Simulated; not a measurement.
# BaTiO3: C on a O site, part 2 of 4

Aim: put C on a O site into a supercell of BaTiO3 (P4mm host), relax it, and see where its spin, its levels and any extra charge sit.

DFT PBE, scalar-relativistic, plane waves, PAW.

## (3) Relaxing the defect cell

The COD entry's cell or inner coordinates are ideal or old and differ from later refinements, so a difference from it is no clean test against experiment.

Atoms within 3.2 Å of the site are nudged at random by about 0.03 Å, and the nearest get small starting moments, so that symmetry and spin can break.

Input file input.yaml:

```yaml
crystal:
  lattice:
    - [7.9996, 0.0, 0.0]
    - [0.0, 7.9996, 0.0]
    - [0.0, 0.0, 8.036]
  atoms:
    - { symbol: Ba, position: [-0.0033039969, 0.0015231885, -0.0052937157], spin: 0.5 }
    - { symbol: Ba, position: [0.0, 0.0, 0.5] }
    - { symbol: Ba, position: [-0.0037409315, 0.4927850514, 0.0010771353], spin: 0.5 }
    - { symbol: Ba, position: [0.0, 0.5, 0.5] }
    - { symbol: Ba, position: [0.5010258984, 0.0048663697, 8.97099e-05], spin: 0.5 }
    - { symbol: Ba, position: [0.5, 0.0, 0.5] }
    - { symbol: Ba, position: [0.498589263, 0.504454996, 0.0023894745], spin: 0.5 }
    - { symbol: Ba, position: [0.5, 0.5, 0.5] }
    - { symbol: Ti, position: [0.245284665, 0.2474164861, 0.2491530141], spin: 0.5 }
    - { symbol: Ti, position: [0.25405744, 0.2522645954, 0.747329315], spin: 0.5 }
    - { symbol: Ti, position: [0.25, 0.75, 0.245] }
    - { symbol: Ti, position: [0.25, 0.75, 0.745] }
    - { symbol: Ti, position: [0.75, 0.25, 0.245] }
    - { symbol: Ti, position: [0.75, 0.25, 0.745] }
    - { symbol: Ti, position: [0.75, 0.75, 0.245] }
    - { symbol: Ti, position: [0.75, 0.75, 0.745] }
    - { symbol: C, position: [0.2502901417, 0.2478237279, 0.0068674182], spin: 0.5 }
    - { symbol: O, position: [0.25, 0.25, 0.5095] }
    - { symbol: O, position: [0.25, 0.75, 0.0095] }
    - { symbol: O, position: [0.25, 0.75, 0.5095] }
    - { symbol: O, position: [0.75, 0.25, 0.0095] }
    - { symbol: O, position: [0.75, 0.25, 0.5095] }
    - { symbol: O, position: [0.75, 0.75, 0.0095] }
    - { symbol: O, position: [0.75, 0.75, 0.5095] }
    - { symbol: O, position: [0.2480901097, 0.000887319, 0.2626332709], spin: 0.5 }
    - { symbol: O, position: [0.2567816695, 0.0036859322, 0.7594861984], spin: 0.5 }
    - { symbol: O, position: [0.2477906986, 0.5023528236, 0.2609637435], spin: 0.5 }
    - { symbol: O, position: [0.2467210109, 0.5031819117, 0.7579264519], spin: 0.5 }
    - { symbol: O, position: [0.75, 0.0, 0.2585] }
    - { symbol: O, position: [0.75, 0.0, 0.7585] }
    - { symbol: O, position: [0.75, 0.5, 0.2585] }
    - { symbol: O, position: [0.75, 0.5, 0.7585] }
    - { symbol: O, position: [0.0038600546, 0.2465531099, 0.2635255886], spin: 0.5 }
    - { symbol: O, position: [0.0041618193, 0.2488602293, 0.7560511865], spin: 0.5 }
    - { symbol: O, position: [0.0, 0.75, 0.2585] }
    - { symbol: O, position: [0.0, 0.75, 0.7585] }
    - { symbol: O, position: [0.5039701114, 0.253113496, 0.2584518947], spin: 0.5 }
    - { symbol: O, position: [0.5009888174, 0.2506682123, 0.7562430243], spin: 0.5 }
    - { symbol: O, position: [0.5, 0.75, 0.2585] }
    - { symbol: O, position: [0.5, 0.75, 0.7585] }
magnetization:
  spin_polarized: true
basis:
  ecutwfc: 420
  fft_grid_basis: typed
kpoints:
  mp_grid: { grid: [2, 2, 2] }
hamiltonian:
  xc: pbe
  pseudopotentials: { kind: paw }
scf:
  occupations: { method: gaussian, width: 0.05 }
output:
  forces: true
  stress: false
  eigenvalues: false
  bader: false
  write_density: false
  volumetric_format: npy
  populations: true
relax:
  adjacent_minimum: "off"
  max_steps: 30
  f_tol: 0.05
```

The run is started by

```sh
> dft run input.yaml --threads 4 --pin off --max-ram 10240MiB --backend cpu --events-out ev --progress --plain --runs-dir out
```

Output:

```text
settings of this run that can trade accuracy for cost: output.eigenvalues: false. Do not mix this run's numbers with those of runs without the same settings; the input reference describes each key
Warning: RAYON_NUM_THREADS=4 ignored (pool sized by the plan → 4); use --threads N
Engine: dft, aarch64-unknown-linux-gnu
Pseudopotentials: kind: paw
Pseudopotential: Ba, paw, valence charge 10, recommended cutoff 420 eV (normal), Ba.paw
Pseudopotential: Ti, paw, valence charge 12, recommended cutoff 420 eV (normal), Ti.paw
Pseudopotential: C, paw, valence charge 4, recommended cutoff 420 eV (normal), C.paw
Pseudopotential: O, paw, valence charge 6, recommended cutoff 420 eV (normal), O.paw
Functional definition: PBE
  parameter kappa = 0.804
  parameter beta = 0.06672455060314922
  exchange = pbe_x(kappa = kappa, mu = beta*pi^2/3)
  correlation = pbe_c(beta = beta)
Crystal: 40 atoms, lattice volume = 514.253 Å³
Basis set: ecut = 420 eV, 10011 PW (Γ), exchange–correlation on 108×108×108 points (8 copies of the dense FFT grid, shifted against one another)
Bands: 203, of which v1, the nominal top of the filled ones, is band 159 counted from 1 (158 counted from 0)
Symmetry: 1 space group operations
Space group: P1 (ITA 1), of the structure as read, at distance tolerance 8.0e-5 Å
Magnetic group: BNS 1.1 (UNI 1), of the structure as read, at distance tolerance 8.0e-5 Å
k-points: 8
Non-local potential: Ba, projectors of the file, l = 0: 3, l = 1: 2, l = 2: 2, l = 3: 2
Non-local potential: Ti, projectors of the file, l = 0: 3, l = 1: 2, l = 2: 3, l = 3: 1
Non-local potential: C, projectors of the file, l = 0: 2, l = 1: 2, l = 2: 1
Non-local potential: O, projectors of the file, l = 0: 2, l = 1: 2, l = 2: 1
PAW form: soft (Blöchl's): semilocal exchange-correlation on the pseudo side does not see the compensation charge
PAW one-centre angular grid: Ba, 194 points (default); XC on 64 Gauss nodes
PAW one-centre angular grid: Ti, 590 points (default); XC on 64 Gauss nodes
PAW one-centre angular grid: C, 110 points (default); XC on 64 Gauss nodes
PAW one-centre angular grid: O, 110 points (default); XC on 64 Gauss nodes
Initial density: superposition of atomic densities (chi_scale 0.1, normalization cell, long waves kept (reshape's long-wave potential 0.16 eV rms))
Starting moments: Σ|m| = 7.5 μB on 15 of 40 sites
Initial wavefunctions: pseudopotential atomic-orbital guess
Functional: x = pbe(κ = 0.804, μ = 0.2195149727645171), c = pbe(β = 0.06672455060314922)
SCF iter   1: F=—  HF=-80942.896914 eV  |F-HF|=—  |Δ(HF+E_count)|=         —  Δρ=3.99e-2 (↑3.99e-2 ↓3.15e-2)  dr2=3.17e1  dr2_m=1.04e0  M=2.000 μB ∫|m|=2.678 μB  β_m=0.30  ethr=3.10e-3  ⟨swp⟩=5.9  Hψ=13749  notcnv=0  defer=89
Mixer restart at iter 1: flushing history
preconditioner: auto → Kerker (q_TF=auto, 2.518 Å⁻¹)  [metal: Δε(μ)=0.046 eV  Ē_g=11.469 eV  σ=0.050 eV  W_gap=0.45  n_scr=146 (ndim 8)  ℏωp=25.3 eV  f_vac=0.000  D(μ)=5.58/eV (n_scr^D=26)]
spin=Collinear: Kerker preconditioning applied to the charge; magnetization (m = ρ↑ − ρ↓) channel mixes plain (no charge-response kernel on spin).
SCF iter   2: F=—  HF=-80944.787562 eV  |F-HF|=—  |Δ(HF+E_count)|=    1.89e0  Δρ=2.53e-2 (↑2.53e-2 ↓2.23e-2)  dr2=1.79e1  dr2_m=6.09e-1  M=2.000 μB ∫|m|=2.508 μB  β_m=0.59  ethr=3.10e-3  ⟨swp⟩=2.2  Hψ=4914  notcnv=0  defer=601
SCF iter   3: F=—  HF=-80953.210618 eV  |F-HF|=—  |Δ(HF+E_count)|=    8.42e0  Δρ=9.95e-3 (↑7.63e-3 ↓9.95e-3)  dr2=3.36e0  dr2_m=8.95e-2  M=2.000 μB ∫|m|=2.250 μB  β_m=0.76  ethr=3.10e-3  ⟨swp⟩=3.1  Hψ=5537  notcnv=0  defer=554
SCF iter   4: F=—  HF=-80953.848280 eV  |F-HF|=—  |Δ(HF+E_count)|=   6.38e-1  Δρ=5.56e-3 (↑4.15e-3 ↓5.56e-3)  dr2=7.38e-1  dr2_m=2.23e-2  M=2.000 μB ∫|m|=2.175 μB  β_m=0.88  ethr=1.06e-3  ⟨swp⟩=3.1  Hψ=5043  notcnv=0  defer=535
SCF iter   5: F=—  HF=-80953.893569 eV  |F-HF|=—  |Δ(HF+E_count)|=   4.53e-2  Δρ=5.90e-3 (↑5.90e-3 ↓5.75e-3)  dr2=8.12e-1  dr2_m=1.18e-3  M=2.000 μB ∫|m|=2.119 μB  β_m=0.69  ethr=2.32e-4  ⟨swp⟩=3.2  Hψ=5651  notcnv=0  defer=553
SCF iter   6: F=—  HF=-80953.765453 eV  |F-HF|=—  |Δ(HF+E_count)|=   1.28e-1  Δρ=1.37e-3 (↑1.37e-3 ↓1.27e-3)  dr2=9.10e-2  dr2_m=3.53e-4  M=2.000 μB ∫|m|=2.105 μB  β_m=0.85  ethr=2.32e-4  ⟨swp⟩=3.2  Hψ=5469  notcnv=0  defer=546
SCF iter   7: F=—  HF=-80953.773829 eV  |F-HF|=—  |Δ(HF+E_count)|=         —  Δρ=1.11e-3 (↑9.30e-4 ↓1.11e-3)  dr2=3.86e-2  dr2_m=2.89e-4  M=2.000 μB ∫|m|=2.098 μB  β_m=0.85  ethr=2.86e-5  ⟨swp⟩=2.1  Hψ=5898  notcnv=0  defer=546
Mixer restart at iter 7: flushing history
SCF iter   8: F=—  HF=-80953.781550 eV  |F-HF|=—  |Δ(HF+E_count)|=   7.72e-3  Δρ=1.01e-3 (↑1.01e-3 ↓1.01e-3)  dr2=2.92e-2  dr2_m=6.69e-5  M=2.000 μB ∫|m|=2.099 μB  β_m=0.70  ethr=1.21e-5  ⟨swp⟩=2.3  Hψ=6201  notcnv=0  defer=543
SCF iter   9: F=—  HF=-80953.778107 eV  |F-HF|=—  |Δ(HF+E_count)|=   3.44e-3  Δρ=3.25e-4 (↑3.16e-4 ↓3.25e-4)  dr2=1.06e-2  dr2_m=2.91e-5  M=2.000 μB ∫|m|=2.099 μB  β_m=0.83  ethr=9.18e-6  ⟨swp⟩=2.0  Hψ=4997  notcnv=0  defer=542
SCF iter  10: F=—  HF=-80953.776932 eV  |F-HF|=—  |Δ(HF+E_count)|=   1.17e-3  Δρ=3.73e-4 (↑3.67e-4 ↓3.73e-4)  dr2=4.97e-3  dr2_m=1.49e-6  M=2.000 μB ∫|m|=2.098 μB  β_m=0.68  ethr=3.33e-6  ⟨swp⟩=2.0  Hψ=4650  notcnv=0  defer=543
SCF iter  11: F=—  HF=-80953.776125 eV  |F-HF|=—  |Δ(HF+E_count)|=   8.08e-4  Δρ=1.26e-4 (↑1.11e-4 ↓1.26e-4)  dr2=6.52e-4  dr2_m=1.11e-5  M=2.000 μB ∫|m|=2.098 μB  β_m=0.73  ethr=1.56e-6  ⟨swp⟩=2.0  Hψ=5084  notcnv=0  defer=543
SCF iter  12: F=—  HF=-80953.776000 eV  |F-HF|=—  |Δ(HF+E_count)|=   1.25e-4  Δρ=7.17e-5 (↑6.01e-5 ↓7.17e-5)  dr2=1.05e-4  dr2_m=3.37e-6  M=2.000 μB ∫|m|=2.098 μB  β_m=0.73  ethr=2.05e-7  ⟨swp⟩=2.0  Hψ=5765  notcnv=0  defer=544
SCF iter  13: F=-80953.775967 eV  HF=-80953.775987 eV  |F-HF|=2.07e-5  |Δ(HF+E_count)|=   1.26e-5  Δρ=3.49e-5 (↑3.38e-5 ↓3.49e-5)  dr2=2.55e-5  dr2_m=3.05e-7  M=2.000 μB ∫|m|=2.098 μB  ethr=1.97e-8  ⟨swp⟩=3.1  Hψ=9462  notcnv=0
SCF 1 converged in 13 iterations: F = -80953.775967 eV  dr2 = 2.55e-5
relax step   1: F+E_penalty+E_count = -80953.77596663 eV  Δ(F+E_penalty+E_count) = +0.000e0 eV  max|allowed force component| = 2.727e0 eV/Å  Δτ_max = 0.0000 Å  (13 SCF iters, dr2 threshold 6.25e-5 eV, accepted)
[... 15 lines left out ...]
relax step   2: F+E_penalty+E_count = -80953.85402788 eV  Δ(F+E_penalty+E_count) = -7.806e-2 eV  max|allowed force component| = 1.263e0 eV/Å  Δτ_max = 0.1948 Å  (8 SCF iters, dr2 threshold 1.00e-4 eV, accepted)
[... 10 lines left out ...]
relax step   3: F+E_penalty+E_count = -80954.12211693 eV  Δ(F+E_penalty+E_count) = -2.681e-1 eV  max|allowed force component| = 6.796e-1 eV/Å  Δτ_max = 0.0751 Å  (7 SCF iters, dr2 threshold 9.97e-5 eV, accepted)
[... 14 lines left out ...]
relax step   4: F+E_penalty+E_count = -80954.35083390 eV  Δ(F+E_penalty+E_count) = -2.287e-1 eV  max|allowed force component| = 1.254e-1 eV/Å  Δτ_max = 0.1020 Å  (10 SCF iters, dr2 threshold 9.90e-5 eV, accepted)
[... 13 lines left out ...]
relax step   5: F+E_penalty+E_count = -80954.35296219 eV  Δ(F+E_penalty+E_count) = -2.128e-3 eV  max|allowed force component| = 3.246e-1 eV/Å  Δτ_max = 0.0180 Å  (10 SCF iters, accepted)
[... 13 lines left out ...]
relax step   6: F+E_penalty+E_count = -80954.35617032 eV  Δ(F+E_penalty+E_count) = -3.208e-3 eV  max|allowed force component| = 1.006e-1 eV/Å  Δτ_max = 0.0239 Å  (10 SCF iters, dr2 threshold 6.58e-6 eV, accepted)
[... 14 lines left out ...]
relax step   7: F+E_penalty+E_count = -80954.36590376 eV  Δ(F+E_penalty+E_count) = -9.733e-3 eV  max|allowed force component| = 1.741e-2 eV/Å  Δτ_max = 0.0190 Å  (11 SCF iters, accepted)
SCF converged after 11 iterations
Magnetization: 2.0000 μB (160.0000 up, 158.0000 down)
Absolute magnetization: 2.1161 μB (∫|ρ↑−ρ↓|, with the PAW one-centre terms)
Spin contamination: 0.0109 ħ² per cell (⟨S²⟩ above its minimum at these occupations)
Per-site moments (μB) at R_I (Å): [(0.016028954133982837, 1.131943411510003), (0.0009636811184377893, 1.1264685345371532), (0.020976640696912106, 1.1363444817747637), (0.001021569598743721, 1.138614097773806), (0.020955536501712006, 1.1364716457074557), (0.0010208385867096796, 1.138746216569466), (0.02782601365850566, 1.1370738083630259), (0.0006083303616952343, 1.1097782490555481), (0.001891141629426288, 0.7718377227175232), (-0.0024339596499668996, 0.772239988526444), (0.0017789834185723353, 0.7678180000927132), (0.001754812301619734, 0.7677126247328596), (0.0017781988475023644, 0.767790275728399), (0.0017533623415043535, 0.7678296708093805), (0.0006818407091817128, 0.7772266544161824), (-7.294764480499834e-5, 0.7755487745055316), (0.9057032721113927, 0.861806308931955), (0.0019845517660926596, 0.7996793478913798), (0.010146884054851845, 0.7789027663831649), (0.007060698907700882, 0.7785382605990405), (0.010144383212916944, 0.7787954575006827), (0.007072925556244148, 0.7786373838992928), (0.016830577507784848, 0.7777551315865564), (0.0005336591524958899, 0.7755487745055316), (0.042268936507848236, 0.7718377227175232), (0.04218049322769146, 0.772239988526444), (0.02496448012359944, 0.7678180000927132), (0.026035398038249457, 0.7677126247328596), (-0.0001113259458290944, 0.7801711355471012), (4.431700751784159e-5, 0.7807137611836117), (0.0002177388402501454, 0.7772266544161824), (0.0006771560182240654, 0.7777269895848314), (0.04230043062263628, 0.77184067480797), (0.04221292555924172, 0.772309074986414), (-0.00011132889586985131, 0.7801777103210416), (4.5558298313608983e-5, 0.7807480060842279), (0.024931656758446656, 0.767790275728399), (0.0260657619089247, 0.7678296708093805), (0.0002176257682627999, 0.7772301195644357), (0.0006753311183166592, 0.7776936145670659)]
Free energy (F): -80954.365904 eV
Harris-Foulkes:  -80954.365904 eV  (|F-HF|=1.19e-8)
Internal energy: -80954.365904 eV  (E = F + TS)
E sigma→0 (E₀):  -80954.365904 eV
Fermi energy:    11.620651 eV
--- Per-component energies (eV) ---
  E_band       = -1102.730002
  E_kinetic    = 7689.302628
  E_local      = -16782.483325  (includes V_loc(G=0)·N_el)
  E_nonlocal   = 1613.303461
  E_hartree    = 6581.854209
  E_xc         = -3908.728002
  E_vxc        = -4338.070888  (∫ρ·V_xc dr)
  E_paw        = -53901.525536  (= ΣΔE_a)
  E_vpaw       = -2448.543632  (= ΣTr[D̂ρ^β])
  E_aug_tail   = 0.056238  (compensation charges beyond the density's cutoff)
  E_ewald      = -22246.145577
  E_smearing   = -0.000000  (= −TS)
  E_closure    = 0.000000  (closes the sum)
  Σ components = -80954.365904   (vs F -80954.365904, Δ=0.00e0)
--- Forces (eV/Å), atoms counted from 1 ---
  atom   1  Ba     0.00520031     0.00541010     0.00363126
  atom   2  Ba     0.00439692     0.00424317     0.00163550
  atom   3  Ba    -0.00103054    -0.00445975     0.00469418
  atom   4  Ba    -0.00608035    -0.00521091     0.00216140
  atom   5  Ba    -0.00428575    -0.00073740     0.00301083
  atom   6  Ba    -0.00551547    -0.00598036     0.00157825
  atom   7  Ba    -0.00432318    -0.00389498     0.00584588
  atom   8  Ba     0.00261310     0.00152944    -0.00228606
  atom   9  Ti     0.00112327     0.00214301     0.00826385
  atom  10  Ti    -0.00857540    -0.00752726    -0.00914054
  atom  11  Ti    -0.00325069    -0.00350820     0.00823404
  atom  12  Ti    -0.00393404     0.00800915     0.00804749
  atom  13  Ti    -0.00229268    -0.00036007     0.01461511
  atom  14  Ti     0.00849935    -0.00294953     0.00146236
  atom  15  Ti    -0.00053028    -0.00418652     0.00052139
  atom  16  Ti    -0.00443024    -0.00413123     0.00970301
  atom  17  C      0.00763489     0.00567104     0.01001033
  atom  18  O     -0.00933975    -0.01226072    -0.01741332
  atom  19  O     -0.00247184    -0.00166428    -0.01407397
  atom  20  O      0.00296179     0.00710398    -0.00100424
  atom  21  O     -0.00291770    -0.00266108    -0.01371666
  atom  22  O      0.00675750     0.00315213    -0.00013144
  atom  23  O     -0.00077034    -0.00137379    -0.00275629
  atom  24  O     -0.00655989    -0.00578332    -0.00859335
  atom  25  O      0.00087397     0.00169534    -0.00623508
  atom  26  O      0.00283562    -0.00550441     0.00091622
  atom  27  O      0.00525891    -0.00291359     0.00326327
  atom  28  O      0.00064593     0.00142876    -0.00398589
  atom  29  O      0.00289905     0.00026115     0.00174033
  atom  30  O      0.00048480    -0.00121599     0.00044823
  atom  31  O      0.00114543     0.01007826    -0.00186045
  atom  32  O     -0.00106189     0.01011843    -0.00140698
  atom  33  O      0.00075068    -0.00082607    -0.00680485
  atom  34  O     -0.00363177     0.00359554     0.00141381
  atom  35  O     -0.00008842     0.00396664     0.00213932
  atom  36  O     -0.00160173     0.00008690     0.00046534
  atom  37  O     -0.00558918     0.00295489     0.00137779
  atom  38  O      0.00402178     0.00245296    -0.00345011
  atom  39  O      0.01147360     0.00241493    -0.00123595
  atom  40  O      0.00867442     0.00080753    -0.00112127
  max |Σ_I F_I| component: 3.72e-5 eV/Å
--- Relaxed structure (7 steps of the walk, 7 accepted, 0 SCFs on fresh bases) ---
  F+E_penalty+E_count = -80954.36590376 eV   max|allowed force component| = 1.741e-2 eV/Å
  atoms:
    - { symbol: Ba, position: [-0.005060803545351277, -0.004953386490635411, 0.0023605616719319373] }
    - { symbol: Ba, position: [-0.005661356715173941, -0.0054966881777067465, 0.5026601343497548] }
    - { symbol: Ba, position: [-0.005085462715253717, 0.49921898264114045, 0.0016449269240913697] }
    - { symbol: Ba, position: [-0.004126602976296363, 0.4983734374304722, 0.5018375304802578] }
    - { symbol: Ba, position: [0.4990297326809788, -0.0049672242104546365, 0.0016804137208851649] }
    - { symbol: Ba, position: [0.49825515495928424, -0.003946299857014417, 0.5018508332536802] }
    - { symbol: Ba, position: [0.49973505375925464, 0.49988747577353865, 0.0010756283006755887] }
    - { symbol: Ba, position: [0.4979373904080439, 0.49807056634414043, 0.5012570742450214] }
    - { symbol: Ti, position: [0.23878150157896383, 0.23894506600429163, 0.26425792951158344] }
    - { symbol: Ti, position: [0.23910754283534813, 0.2392483912925458, 0.7449443377082278] }
    - { symbol: Ti, position: [0.2407414762545079, 0.7403657999044748, 0.24489369846168058] }
    - { symbol: Ti, position: [0.24091199770031668, 0.740301519607133, 0.7449160972212225] }
    - { symbol: Ti, position: [0.7402387553072011, 0.24087764569891404, 0.24483550297782297] }
    - { symbol: Ti, position: [0.7401491473663454, 0.24102372088912535, 0.7449797319112456] }
    - { symbol: Ti, position: [0.741172515665126, 0.7413423193277681, 0.24555351798312403] }
    - { symbol: Ti, position: [0.7413565894777504, 0.7414875851558148, 0.7446637676639143] }
    - { symbol: C, position: [0.2560733839534684, 0.2562713617977258, 0.005418930793313221] }
    - { symbol: O, position: [0.26009059111068294, 0.26033730706539404, 0.5055274949568112] }
    - { symbol: O, position: [0.2527129078651888, 0.7544915710504743, 0.010644015487379034] }
    - { symbol: O, position: [0.25219763470011797, 0.7534958552358197, 0.5106891298085672] }
    - { symbol: O, position: [0.7543554261359778, 0.25284768790966294, 0.01061767817151057] }
    - { symbol: O, position: [0.7533495808821942, 0.252314752432684, 0.5107233784416634] }
    - { symbol: O, position: [0.7524346454873504, 0.752605411860825, 0.01146232400832242] }
    - { symbol: O, position: [0.7530435404621161, 0.7531820643394276, 0.5112814210372418] }
    - { symbol: O, position: [0.25259851241504216, 0.005524086550630311, 0.25846689380993904] }
    - { symbol: O, position: [0.2527475375720854, 0.005816012124663317, 0.7544103516049926] }
    - { symbol: O, position: [0.25240822448163647, 0.5082633777998116, 0.25642065572567113] }
    - { symbol: O, position: [0.2526416494218287, 0.5081920280435619, 0.7555666735058058] }
    - { symbol: O, position: [0.7531404991039999, 0.005148210932117554, 0.25754695461406785] }
    - { symbol: O, position: [0.7531578025235397, 0.0051494363800255, 0.7579497744202112] }
    - { symbol: O, position: [0.7531423580726793, 0.5064357290371089, 0.2578408433032134] }
    - { symbol: O, position: [0.7531886634318993, 0.5064569411265939, 0.7575966786621627] }
    - { symbol: O, position: [0.005360323618748396, 0.25276865108076946, 0.2584545760818483] }
    - { symbol: O, position: [0.005652522576994783, 0.2528484884015095, 0.7544268575874922] }
    - { symbol: O, position: [0.005008041618183704, 0.7532787654405132, 0.25755698477453476] }
    - { symbol: O, position: [0.005030427930654607, 0.7533291805329416, 0.7579234852264736] }
    - { symbol: O, position: [0.5081521258443222, 0.2525994635610564, 0.2564537820607411] }
    - { symbol: O, position: [0.5080011426597651, 0.2527442790280905, 0.7555761563151014] }
    - { symbol: O, position: [0.5062631221203083, 0.753264882382823, 0.25785322775677033] }
    - { symbol: O, position: [0.5063334750701675, 0.7532929935522199, 0.7575737555610467] }
--- Löwdin populations: 40 sites ---
  site symbol       q [e]    m [muB]
     0     Ba      8.2206     0.0106
     1     Ba      8.2226     0.0007
     2     Ba      8.2173     0.0134
     3     Ba      8.2231     0.0008
     4     Ba      8.2173     0.0134
     5     Ba      8.2231     0.0008
     6     Ba      8.2122     0.0182
     7     Ba      8.2234     0.0005
     8     Ti     10.8740     0.0137
     9     Ti     10.8718     0.0046
    10     Ti     10.8149     0.0027
    11     Ti     10.8150     0.0022
    12     Ti     10.8149     0.0027
    13     Ti     10.8149     0.0022
    14     Ti     10.8138     0.0005
    15     Ti     10.8144    -0.0005
    16      C      4.8382     1.4902
    17      O      6.8775     0.0021
    18      O      6.8754     0.0112
    19      O      6.8750     0.0075
    20      O      6.8750     0.0112
    21      O      6.8753     0.0075
    22      O      6.8775     0.0155
    23      O      6.8742     0.0007
    24      O      6.8540     0.0503
    25      O      6.8550     0.0499
    26      O      6.8470     0.0274
    27      O      6.8465     0.0286
    28      O      6.8756    -0.0001
    29      O      6.8765     0.0001
    30      O      6.8716     0.0004
    31      O      6.8726     0.0008
    32      O      6.8539     0.0504
    33      O      6.8550     0.0500
    34      O      6.8757    -0.0001
    35      O      6.8767     0.0001
    36      O      6.8471     0.0273
    37      O      6.8466     0.0286
    38      O      6.8716     0.0004
    39      O      6.8725     0.0008
  spilling = 0.008933 (of n_electrons = 318.000000)
settings of this run that can trade accuracy for cost: output.eigenvalues: false. Do not mix this run's numbers with those of runs without the same settings; the input reference describes each key
```

Run time: 9.6 min. Hardware: 4 threads of Arm Neoverse N1, shared host; peak memory 3 GiB.

```
step  energy from step 1 (eV)  largest force component (eV/Å)
   1                    0.000                           2.727
   2                   -0.078                           1.263
   3                   -0.346                           0.680
   4                   -0.575                           0.125
   5                   -0.577                           0.325
   6                   -0.580                           0.101
   7                   -0.590                           0.017
```

(Continued in part 3 of 4.)
